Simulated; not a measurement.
**Be2H (doublet): inputs that go wrong at distance Be1–H3 = 1.061 Å**

3 inputs are run for Be2H (doublet) as typed; the log has to tell whether the result can be used and what must change.

Program: an electronic-structure code, Gaussian basis. Level of theory: the settings change from run to run. These are calculated values, not measurements.

16 further runs of the same task are left out: 3 for a known fault of the program, 10 that didn't finish, 3 set aside as unsound or not needed. Runs told in other sessions of the task aren't counted.

## Step 1: The geometry

The geometry derives from a PBE0/def2-TZVP stationary point (not a proven minimum). One bond is set to the value named and the two fragments are kept rigid.

3 atoms, charge 0, spin multiplicity 2.

Atoms are counted from 1 here; the program's logs count them from 0.

Bond lengths: Be1–H3 1.061 Å.

## Step 2: Attempt 1

Input file in.yaml:

```yaml
crystal:
  periodic: [false, false, false]
  atoms:
    - {symbol: Be, position_ang: [0.000000, 0.000000, 0.362430]}
    - {symbol: Be, position_ang: [0.000000, 0.000000, -1.785859]}
    - {symbol: H, position_ang: [0.000000, 0.000000, 1.423430]}
basis:
  gaussian: {orbitals: "6-31G*"}
magnetization: {spin_polarized: false, initial_magnetization: 1}
correlation: {active_space: {window: {electrons: 3, orbitals: 3}, places: [1, 2]}}
scf: {omitted_lower_state_checks: [cluster_reference]}
```

Launch:

```
> dft run in.yaml --threads 1 --pin off --events-out ev --progress --plain --max-ram 2393MiB
```

The program printed:

```text
Error: invalid value for `correlation.active_space`: name one of window, places and ras
```

Wall time 0.03 s (1 thread of Arm Neoverse V1, shared host).

What is wrong: The run was refused. The active space is defined twice. To mend it, keep one definition.

## Step 3: Attempt 2

Input file in.yaml:

```yaml
crystal:
  periodic: [false, false, false]
  atoms:
    - {symbol: Be, position_ang: [0.000000, 0.000000, 0.362430]}
    - {symbol: Be, position_ang: [0.000000, 0.000000, -1.785859]}
    - {symbol: H, position_ang: [0.000000, 0.000000, 1.423430]}
basis:
  gaussian: {orbitals: def2-SVPD}
magnetization: {spin_polarized: false, initial_magnetization: 1}
correlation: {active_space: {ras: {orbitals: [2, 1, 27], electrons: 2, max_holes: 2, max_particles: 2}, fixed_orbitals: true}}
scf: {lower_state_search: off}
output: {forces: true}
```

Launched as before.

The program printed:

```text
Functional definition: HF
  name "HF"
  cite "Fock, Z. Phys. 61, 126 (1930) doi:10.1007/BF01340294"
  parent pbe
  exchange = exact_x
  correlation = 0
these checks for a lower state are left out or cut short: starts, cluster_reference, orbital_swaps, neighbouring_geometries, increment
387 factors; integrals over basis functions are off by at most 3.3e-4 eV
mean field evaluation 1: about -806.7985 eV, gradient 8.1e0 eV
mean field evaluation 2: about -806.8719 eV, gradient 8.4e0 eV
mean field evaluation 4: about -808.1378 eV, gradient 9.6e-1 eV
mean field evaluation 8: about -808.1682 eV, gradient 2.1e-1 eV
mean field -808.16938549 eV, -29.6996771199 hartree, gradient 9.4e-6 eV, S^2 0.750000; 0 other end points of the search recorded, 0 dependent functions left out
reference -808.16938549 eV, -29.6996771199 hartree; 5, 4 occupied and 27, 28 virtual orbitals, 387 factors
Error: 2 electrons in 30 orbitals form no window around the highest filled level of the reference
```

Wall time 0.12 s (1 thread of Arm Neoverse V1, shared host).

**Diagnosis.** The run stopped with an error. The electron count of the restricted space is wrong. Fix: count the correlated electrons again.

## Step 4: Attempt 3

Input file in.yaml:

```yaml
crystal:
  periodic: [false, false, false]
  atoms:
    - {symbol: Be, position_ang: [0.000000, 0.000000, 0.362430]}
    - {symbol: Be, position_ang: [0.000000, 0.000000, -1.785859]}
    - {symbol: H, position_ang: [0.000000, 0.000000, 1.423430]}
basis:
  gaussian: {orbitals: cc-pVDZ}
correlation: {active_space: {window: {electrons: 3, orbitals: 3}}}
scf: {omitted_lower_state_checks: [cluster_reference]}
magnetization: {spin_polarized: true, initial_magnetization: 1}
```

Same command.

The program printed:

```text
Error: invalid value for `correlation.active_space`: it starts from restricted Hartree–Fock orbitals; set hamiltonian.xc: hf without magnetization.spin_polarized
```

It took 0.03 s on 1 thread of Arm Neoverse V1, shared host.

What is wrong: The run was refused. An active space is asked on unrestricted orbitals. Cure: drop spin_polarized: true.

## Step 5: How the runs ended

| attempt | level | ended | cause | time |
| --- | --- | --- | --- | --- |
| 1 | CASSCF(3,3)/6-31G* | refused | the active space is defined twice | 0.03 s |
| 2 | CISD/def2-SVPD | stopped by an error | the electron count of the restricted space is wrong | 0.12 s |
| 3 | CASSCF(3,3)/cc-pVDZ | refused | an active space is asked on unrestricted orbitals | 0.03 s |

2 refused, 1 stopped by an error.
